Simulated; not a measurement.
# Fe²⁺ in [Ar] 3d6: an all-electron calculation

Aim: the levels, the sizes of the orbitals and the parts of the energy of the iron ion Fe2+.

Program: a radial shooting solver on a logarithmic mesh, Libxc functionals. Level of theory: Dirac Kohn-Sham, HCTH/407, spin-unpolarised, spherical densities, finite nucleus; open shells fill j = l - 1/2 first. These are calculated values, not measurements, unless marked.

**1. The atom as given**

```
element            : iron (Z = 26)
charge             : +2
electrons          : 24
configuration      : [Ar] 3d6
nuclear rms radius : 3.7377 fm
```

**2. The run**

The run's settings:

```text
Z 26
configuration [Ar] 3d6
relativity Dirac
functional hcth_407
spin unpolarised
j_filling energy
nucleus finite rms 3.7377 fm
c 137.035999084
```

Q: Predict the outcome of this run.

**Answer**, as computed:

```
                        quantity                   value
                    total energy     -1272.31374 hartree
exchange-correlation share of it                  4.41 %
                            −T/E                  1.0137
          highest occupied level       3d5/2, -26.058 eV
    most extended occupied level  3d5/2, <r> = 1.07 bohr
 radius at density 0.001 e/bohr³               3.05 bohr
    maxima of the radial density                       3
         ionisation energy, NIST         30.65 (exp.) eV
```

**Reading.** 3 principal shells are occupied and 3 maxima appear in the radial density. Relativity lifts −T/E to 1.014. The top level binds by 26.058 eV, 85 % of the NIST ionisation energy of 30.65 eV; the potential of a semilocal functional falls off too fast, so its top eigenvalue is too shallow. Spin polarisation and multiplet splitting are left out.

**Sources of the measured values.**

NIST reports: ionisation energy of Fe²⁺ 30.651 ± 0.012 eV.

Time and hardware: the run behind this took 0.1 s of wall time on one thread (processor not recorded).
